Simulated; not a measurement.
# NbRh: response to strain

Aim: deform NbRh (equal xy, yz and zx engineering shear strains of +1 %) and compute stress, forces and field gradients with LAPW, PAW and all-electron datasets made for the crystal.

Computed with an electronic-structure code (DFT PBEsol, scalar-relativistic, unless a step's input says otherwise).

## Step 1: The structure to begin with

Symmetry: P4/mmm, No. 123, tetragonal system. Conventional cell: a = 2.842 Å, b = 2.842 Å, c = 3.809 Å, α = 90.00°, β = 90.00°, γ = 90.00°. Nb (site symmetry 4/mmm) is surrounded by 8 Rh at 2.77 Å and 4 Nb at 2.84 Å. Rh (site symmetry 4/mmm) is surrounded by 8 Nb at 2.77 Å and 4 Rh at 2.84 Å.

As a file:

```
CELL_PARAMETERS angstrom
2.84200 0.00000 0.00000
0.00000 2.84200 0.00000
0.00000 0.00000 3.80900
ATOMIC_POSITIONS crystal
Nb 0.00000 0.00000 0.00000
Rh 0.50000 0.50000 0.50000
```

Atoms are numbered in the order of the input: Nb1, Rh2.

## Step 2: The deformed structure

Space group P4/mmm before, C2/m after.

## Step 3: LAPW, all electrons

Input file input.yaml:

```yaml
crystal:
  lattice:
    - [2.842, 0.01421, 0.01421]
    - [0.01421, 2.842, 0.01421]
    - [0.019045, 0.019045, 3.809]
  atoms:
    - { symbol: Nb, position: [0.0, 0.0, 0.0] }
    - { symbol: Rh, position: [0.5, 0.5, 0.5] }
kpoints:
  mp_grid: { grid: [14, 14, 11] }
  band_path:
    path:
      - [0.0, 0.0, 0.0]
      - [0.4950862661, -0.4950862661, 0.0]
      - [-0.4950862661, -0.5049137339, 0.0]
      - [-0.5, -0.5, 0.0]
      - [0.0, 0.0, 0.0]
      - [-0.5, -0.5, -0.5]
      - [-0.4914199936, -0.5085800064, -0.5]
      - [0.4914199936, -0.4914199936, -0.5]
      - [0.0, 0.0, -0.5]
    npoints: 5
scf:
  occupations: { method: fermi_dirac, width: 0.05 }
hamiltonian:
  xc: pbesol
  pseudopotentials: { kind: all_electron, lapw: { basis_error: 0.001 } }
output:
  forces: true
  stress: true
  eigenvalues: true
```

Launch:

```sh
$ dft run input.yaml --threads 1 --pin off --max-ram 3072MiB --backend cpu --events-out ev --progress --plain --runs-dir out
```

What it wrote:

```text
LAPW: plane waves up to 8.090 Å⁻¹, error target 1.0e-3 eV per atom; small_component_spin mean_spin; Nb in spheres of 1.347 Å, 29 of its electrons in bands, Dirac shells []; Rh in spheres of 1.409 Å, 27 of its electrons in bands, Dirac shells []
Engine: dft
Pseudopotentials: kind: all_electron
Pseudopotential: Nb, LAPW, valence charge 29, Koelling and Harmon's equation, gaussian nucleus
Pseudopotential: Rh, LAPW, valence charge 27, Koelling and Harmon's equation, gaussian nucleus
Functional definition: PBEsol
  exchange = pbesol_x
  correlation = pbesol_c
Crystal: 2 atoms, lattice volume = 30.763 Å³
Basis set: ecut = 249.3729606220178 eV, 273 PW (Γ), exchange–correlation at level 2
Bands: 34, of which v1, the nominal top of the filled ones, is band 28 counted from 1 (27 counted from 0)
Symmetry: 4 space group operations
Space group: C2/m (ITA 12), of the structure as read, at distance tolerance 3.1e-5 Å
k-points: 582 of 2156
Non-local potential: Nb, projectors of the file, none
Non-local potential: Rh, projectors of the file, none
Initial density: superposition of atomic densities (chi_scale 0.1, normalization cell, long waves kept (reshape's long-wave potential 0.00 eV rms))
Initial wavefunctions: plane waves of lowest kinetic energy (no species holds an atomic orbital)
Functional: x = pbesol(κ = 0.804, μ = 0.12345679012345678), c = pbesol(β = 0.046)
iter 1 solved again at ethr=1.05e-3 eV; its pass at ethr=1.00e-1 eV (dr2=5.86e-1 eV) is discarded
SCF iter   1: F=—  HF=-234014.021617 eV  |F-HF|=—  |Δ(HF+E_count)|=         —  Δρ=4.67e-2  dr2=5.87e-1  ethr=1.05e-3  ⟨swp⟩=2.2  Hψ=123003  notcnv=0
preconditioner: auto → Kerker (q_TF=auto, 3.015 Å⁻¹)  [metal: Δε(μ)=0.005 eV  Ē_g=7.765 eV  σ=0.050 eV  W_gap=0.03  n_scr=14 (ndim 8)  ℏωp=25.1 eV  f_vac=0.000  D(μ)=1.57/eV (n_scr^D=14)]
SCF iter   2: F=—  HF=-234013.301897 eV  |F-HF|=—  |Δ(HF+E_count)|=   7.20e-1  Δρ=4.60e-2  dr2=1.37e0  ethr=1.05e-3  ⟨swp⟩=2.1  Hψ=58868  notcnv=0
SCF iter   3: F=—  HF=-234013.110746 eV  |F-HF|=—  |Δ(HF+E_count)|=   1.91e-1  Δρ=2.26e-2  dr2=2.13e-1  ethr=1.05e-3  ⟨swp⟩=2.0  Hψ=54816  notcnv=0
SCF iter   4: F=—  HF=-234012.939253 eV  |F-HF|=—  |Δ(HF+E_count)|=   1.71e-1  Δρ=1.29e-2  dr2=7.10e-2  ethr=3.81e-4  ⟨swp⟩=2.0  Hψ=58746  notcnv=0
iter 5 solved again at ethr=6.66e-6 eV; its pass at ethr=1.27e-4 eV (dr2=3.73e-3 eV) is discarded
SCF iter   5: F=—  HF=-234012.929549 eV  |F-HF|=—  |Δ(HF+E_count)|=         —  Δρ=3.49e-3  dr2=3.73e-3  ethr=6.66e-6  ⟨swp⟩=2.0  Hψ=96210  notcnv=0
the basis was enlarged: its passes take 1.1 MiB over the memory plan, 1 of 1 planned eigensolver slots
SCF iter   6: F=—  HF=-234012.929208 eV  |F-HF|=—  |Δ(HF+E_count)|=   3.41e-4  Δρ=9.98e-4  dr2=2.05e-4  ethr=6.65e-6  ⟨swp⟩=2.0  Hψ=58395  notcnv=0
SCF iter   7: F=—  HF=-234012.929174 eV  |F-HF|=—  |Δ(HF+E_count)|=   3.34e-5  Δρ=6.39e-4  dr2=3.01e-4  ethr=3.66e-7  ⟨swp⟩=2.0  Hψ=58396  notcnv=0
SCF iter   8: F=—  HF=-234012.929147 eV  |F-HF|=—  |Δ(HF+E_count)|=   2.69e-5  Δρ=3.92e-4  dr2=1.19e-4  ethr=3.66e-7  ⟨swp⟩=2.0  Hψ=58396  notcnv=0
SCF iter   9: F=—  HF=-234012.929119 eV  |F-HF|=—  |Δ(HF+E_count)|=   2.83e-5  Δρ=5.44e-5  dr2=2.13e-6  ethr=2.12e-7  ⟨swp⟩=2.0  Hψ=58395  notcnv=0
SCF iter  10: F=—  HF=-234012.929119 eV  |F-HF|=—  |Δ(HF+E_count)|=   3.68e-7  Δρ=2.26e-5  dr2=3.55e-7  ethr=3.80e-9  ⟨swp⟩=2.0  Hψ=58396  notcnv=0
SCF iter  11: F=-234012.929119 eV  HF=-234012.929119 eV  |F-HF|=4.48e-8  |Δ(HF+E_count)|=   6.73e-8  Δρ=5.57e-6  dr2=1.83e-8  ethr=6.33e-10  ⟨swp⟩=2.0  Hψ=58396  notcnv=0
SCF 1 converged in 11 iterations: F = -234012.929119 eV  dr2 = 1.83e-8
NSCF: frozen V_eff on 41 k-points
SCF converged after 11 iterations
Free energy (F): -234012.929119 eV
Harris-Foulkes:  -234012.929119 eV  (|F-HF|=4.48e-8)
Internal energy: -234012.914885 eV  (E = F + TS)
E sigma→0 (E₀):  -234012.922002 eV
Entropy (-TS):   -0.014233 eV (-7.117 meV/atom)
Fermi energy:    22.765995 eV
--- Per-component energies (eV) ---
  E_band       = -6442.207448
  E_kinetic    = 243015.812426
  E_xc         = -6898.559479
  E_electrostatic = -470130.167832  (all electrons and nuclei)
  E_smearing   = -0.014233  (= −TS)
  E_closure    = 0.000000  (closes the sum)
  E_atoms      = -233993.032354  (free atoms, spherical and without spin; not in F)
  Σ components = -234012.929119   (vs F -234012.929119, Δ=0.00e0)
  Basis errors (estimates in eV, not in F): energy 2.2e-4 per atom: plane waves 1.8e-4 (9.1e-5 summed), levels above the bands 2.5e-93, relativity 1.7e-8, radial functions 4.5e-5, core shells 6.9e-7; eigenvalues (radial functions only) 2.5e-6; not estimated: angular momenta, meshes, grids; target (lapw.basis_error) 1.0e-3; muffin-tin radii Nb 1.347 Å, Rh 1.409 Å
--- Forces (eV/Å), atoms counted from 1 ---
  atom   1  Nb     0.00000000    -0.00000000     0.00000000
  atom   2  Rh     0.00000000     0.00000000     0.00000000
  max |Σ_I F_I| component: 3.94e-31 eV/Å
--- Stress (GPa, compression-positive) ---
       -1.276640      -0.344023      -1.118052
       -0.344023      -1.276640      -1.118052
       -1.118052      -1.118052       0.648683
  P = ⅓ Tr σ = -0.6349 GPa (-6.349 kbar)
--- Band table (eV; the first three rows and the last of 582) ---
  k-point 0: bands = ["-320.0101", "-319.9973", "-319.9964", "-273.8960", "-273.8684", "-273.8665", "-273.8530", "-273.8106", "-169.8726", "-169.8667", "-169.8618", "-169.8617", "-169.8431", "-55.6388", "-31.9855", "-23.6217", "-23.4183", "-23.4111", "-8.0938", "-7.5610", "-7.5497", "15.6358", "17.2337", "17.7298", "20.4378", "20.5365", "21.8386", "22.0745", "23.9691", "26.8925", "26.9928", "27.1853", "27.2151", "34.6393"]
  k-point 1: bands = ["-320.0101", "-319.9973", "-319.9964", "-273.8960", "-273.8684", "-273.8665", "-273.8530", "-273.8106", "-169.8726", "-169.8667", "-169.8618", "-169.8617", "-169.8431", "-55.6387", "-31.9859", "-23.6206", "-23.4182", "-23.4110", "-8.1020", "-7.5616", "-7.5502", "15.7588", "17.3071", "17.7790", "20.4844", "20.5793", "21.7365", "22.0872", "23.8363", "26.6945", "26.7808", "26.8993", "27.1521", "34.9754"]
  k-point 2: bands = ["-320.0101", "-319.9973", "-319.9964", "-273.8960", "-273.8684", "-273.8665", "-273.8530", "-273.8106", "-169.8726", "-169.8667", "-169.8618", "-169.8617", "-169.8431", "-55.6387", "-31.9869", "-23.6179", "-23.4179", "-23.4107", "-8.1240", "-7.5633", "-7.5516", "16.1158", "17.5148", "17.9225", "20.6177", "20.7017", "21.4561", "22.1218", "23.4375", "26.1251", "26.2011", "26.2539", "27.0704", "35.8797"]
  k-point 581: bands = ["-320.0101", "-319.9973", "-319.9964", "-273.8960", "-273.8684", "-273.8665", "-273.8530", "-273.8106", "-169.8726", "-169.8667", "-169.8618", "-169.8617", "-169.8431", "-55.6010", "-31.7559", "-23.6182", "-23.6181", "-23.5745", "-8.4294", "-8.4199", "-7.9522", "18.6185", "19.1430", "19.4574", "19.4912", "20.9152", "20.9949", "21.5544", "23.3149", "25.5288", "28.8266", "31.3851", "32.7340", "32.8853"]
```

Wall time 95 s (1 thread of Intel Xeon 6975P-C (Granite Rapids), shared host); peak memory 1.7 GiB.

In short: pressure -0.63 GPa; no gap.

## Step 4: PAW on the default files

Input file input.yaml:

```yaml
crystal:
  lattice:
    - [2.842, 0.01421, 0.01421]
    - [0.01421, 2.842, 0.01421]
    - [0.019045, 0.019045, 3.809]
  atoms:
    - { symbol: Nb, position: [0.0, 0.0, 0.0] }
    - { symbol: Rh, position: [0.5, 0.5, 0.5] }
kpoints:
  mp_grid: { grid: [14, 14, 11] }
scf:
  occupations: { method: fermi_dirac, width: 0.05 }
hamiltonian:
  xc: pbesol
  pseudopotentials: { kind: paw }
output:
  forces: true
  stress: true
  eigenvalues: true
  efg: { contact_densities: true }
```

Launch:

```sh
$ dft run input.yaml --threads 1 --pin off --max-ram 3072MiB --backend cpu --events-out ev --progress --plain --runs-dir out
```

What it wrote:

```text
Nb, Rh: output.efg is read without spin–orbit coupling, which moves field gradients at and beside such atoms by some per cent and up to a factor of two; PAW files take it under magnetization.noncollinear and magnetization.spin_orbit
Engine: dft
Pseudopotentials: kind: paw
Pseudopotential: Nb, paw, valence charge 13, recommended cutoff 420 eV (normal)
Pseudopotential: Rh, paw, valence charge 17, recommended cutoff 420 eV (normal)
Functional definition: PBEsol
  exchange = pbesol_x
  correlation = pbesol_c
Crystal: 2 atoms, lattice volume = 30.763 Å³
Basis set: ecut = 420 eV, 617 PW (Γ), exchange–correlation on 40×40×54 points (8 copies of the dense FFT grid, shifted against one another)
Bands: 19, of which v1, the nominal top of the filled ones, is band 15 counted from 1 (14 counted from 0)
Symmetry: 4 space group operations
Space group: C2/m (ITA 12), of the structure as read, at distance tolerance 3.1e-5 Å
k-points: 582 of 2156
Non-local potential: Nb, projectors of the file, l = 0: 3, l = 1: 2, l = 2: 2, l = 3: 1
Non-local potential: Rh, projectors of the file, l = 0: 3, l = 1: 2, l = 2: 2, l = 3: 1
PAW form: soft (Blöchl's): semilocal exchange-correlation on the pseudo side does not see the compensation charge
PAW frozen core: Nb, regenerated for the run's functional, and the local potential with it (the file was generated under x = pbe(κ = 0.804, μ = 0.2195149727645171), c = pbe(β = 0.06672455060314922))
PAW frozen core: Rh, regenerated for the run's functional, and the local potential with it (the file was generated under x = pbe(κ = 0.804, μ = 0.2195149727645171), c = pbe(β = 0.06672455060314922))
PAW one-centre angular grid: Nb, 590 points (default); XC on 64 Gauss nodes
PAW one-centre angular grid: Rh, 590 points (default); XC on 64 Gauss nodes
Initial density: superposition of atomic densities (neutral atoms: chi_scale 0, normalization atom), corrected by the library's trained network
Initial wavefunctions: pseudopotential atomic-orbital guess
Functional: x = pbesol(κ = 0.804, μ = 0.12345679012345678), c = pbesol(β = 0.046)
SCF iter   1: F=—  HF=-10835.053390 eV  |F-HF|=—  |Δ(HF+E_count)|=         —  Δρ=5.94e-3  dr2=8.84e-3  ethr=1.77e-3  ⟨swp⟩=4.5  Hψ=44957  notcnv=0
preconditioner: auto → none  [metal: Δε(μ)=0.001 eV  Ē_g=5.315 eV  σ=0.050 eV  W_gap=0.01  n_scr=6 (ndim 8)  ℏωp=25.1 eV  f_vac=0.000  D(μ)=1.70/eV (n_scr^D=18)  sad-step TF]
SCF iter   2: F=—  HF=-10835.053697 eV  |F-HF|=—  |Δ(HF+E_count)|=   3.07e-4  Δρ=3.70e-3  dr2=5.84e-3  ethr=2.95e-5  ⟨swp⟩=2.1  Hψ=18641  notcnv=0
SCF iter   3: F=—  HF=-10835.052676 eV  |F-HF|=—  |Δ(HF+E_count)|=   1.02e-3  Δρ=5.01e-4  dr2=8.21e-5  ethr=1.95e-5  ⟨swp⟩=2.0  Hψ=13358  notcnv=0
SCF iter   4: F=—  HF=-10835.052673 eV  |F-HF|=—  |Δ(HF+E_count)|=   2.12e-6  Δρ=1.38e-4  dr2=7.46e-6  ethr=2.74e-7  ⟨swp⟩=2.2  Hψ=16049  notcnv=0
SCF iter   5: F=—  HF=-10835.052673 eV  |F-HF|=—  |Δ(HF+E_count)|=   8.11e-7  Δρ=2.60e-5  dr2=1.28e-7  ethr=2.49e-8  ⟨swp⟩=2.5  Hψ=17821  notcnv=0
SCF iter   6: F=-10835.052673 eV  HF=-10835.052673 eV  |F-HF|=2.76e-9  |Δ(HF+E_count)|=   3.09e-8  Δρ=5.89e-6  dr2=4.85e-9  ethr=3.33e-10  ⟨swp⟩=4.2  Hψ=35867  notcnv=0
SCF 1 converged in 6 iterations: F = -10835.052673 eV  dr2 = 4.85e-9
SCF converged after 6 iterations
Free energy (F): -10835.052673 eV
Harris-Foulkes:  -10835.052673 eV  (|F-HF|=2.76e-9)
Internal energy: -10835.038422 eV  (E = F + TS)
E sigma→0 (E₀):  -10835.045547 eV
Entropy (-TS):   -0.014251 eV (-7.125 meV/atom)
Fermi energy:    20.525791 eV
--- Per-component energies (eV) ---
  E_band       = -152.251103
  E_kinetic    = 969.996285
  E_local      = -2369.036173  (includes V_loc(G=0)·N_el)
  E_nonlocal   = 476.802097
  E_hartree    = 821.197506
  E_xc         = -396.229134
  E_vxc        = -491.963914  (∫ρ·V_xc dr)
  E_paw        = -6541.419520  (= ΣΔE_a)
  E_vpaw       = -380.446556  (= ΣTr[D̂ρ^β])
  E_aug_tail   = 0.000833  (compensation charges beyond the density's cutoff)
  E_ewald      = -3796.815225
  E_core_change = 0.464909  (= ΣΔE_core)
  E_smearing   = -0.014251  (= −TS)
  E_closure    = 0.000000  (closes the sum)
  Σ components = -10835.052673   (vs F -10835.052673, Δ=0.00e0)
--- Forces (eV/Å), atoms counted from 1 ---
  atom   1  Nb    -0.00000000     0.00000000     0.00000000
  atom   2  Rh     0.00000000    -0.00000000     0.00000000
  max |Σ_I F_I| component: 1.26e-29 eV/Å
--- Stress (GPa, compression-positive) ---
       -1.287751      -0.344059      -1.119300
       -0.344059      -1.287751      -1.119300
       -1.119300      -1.119300       0.638958
  P = ⅓ Tr σ = -0.6455 GPa (-6.455 kbar)
--- PAW observables at the nuclei: V_zz in 10²¹ V/m², potentials from the cell's mean, atoms counted from 1 ---
  atom   1  Nb V_zz =    -1.564460   η = 0.0290   by run symmetry: allowed
            electrostatic potential = -6147.369772 V   contact ρ = 540052.204367 e/Å³
  atom   2  Rh V_zz =    +3.153168   η = 0.1455   by run symmetry: allowed
            electrostatic potential = -7028.166469 V   contact ρ = 788695.598025 e/Å³
--- Band table (eV; the first three rows and the last of 582) ---
  k-point 0: bands = ["-57.8791", "-34.2270", "-25.8699", "-25.6632", "-25.6558", "-10.3371", "-9.8044", "-9.7931", "13.3949", "14.9941", "15.4913", "18.1965", "18.2952", "19.5969", "19.8338", "21.7262", "24.6492", "24.7494", "24.9421"]
  k-point 1: bands = ["-57.8791", "-34.2274", "-25.8689", "-25.6630", "-25.6557", "-10.3454", "-9.8051", "-9.7936", "13.5181", "15.0675", "15.5406", "18.2432", "18.3380", "19.4952", "19.8465", "21.5936", "24.4517", "24.5380", "24.6605"]
  k-point 2: bands = ["-57.8790", "-34.2284", "-25.8662", "-25.6627", "-25.6554", "-10.3675", "-9.8068", "-9.7951", "13.8754", "15.2753", "15.6841", "18.3767", "18.4606", "19.2157", "19.8813", "21.1955", "23.8863", "23.9596", "24.0122"]
  k-point 581: bands = ["-57.8415", "-33.9972", "-25.8627", "-25.8627", "-25.8225", "-10.6727", "-10.6632", "-10.1959", "16.3799", "16.9041", "17.2178", "17.2515", "18.6763", "18.7560", "19.3131", "21.0742", "23.2901", "26.5844", "29.1401"]
```

It took 8.6 s on 1 thread of Intel Xeon 6975P-C (Granite Rapids), shared host; peak memory 0.63 GiB.

This run gives: pressure -0.65 GPa; no gap; Vzz Nb1 -1.56 (η = 0.03), Rh2 3.15 (η = 0.15) (10²¹ V/m²).

(Continued in part 2 of 2.)
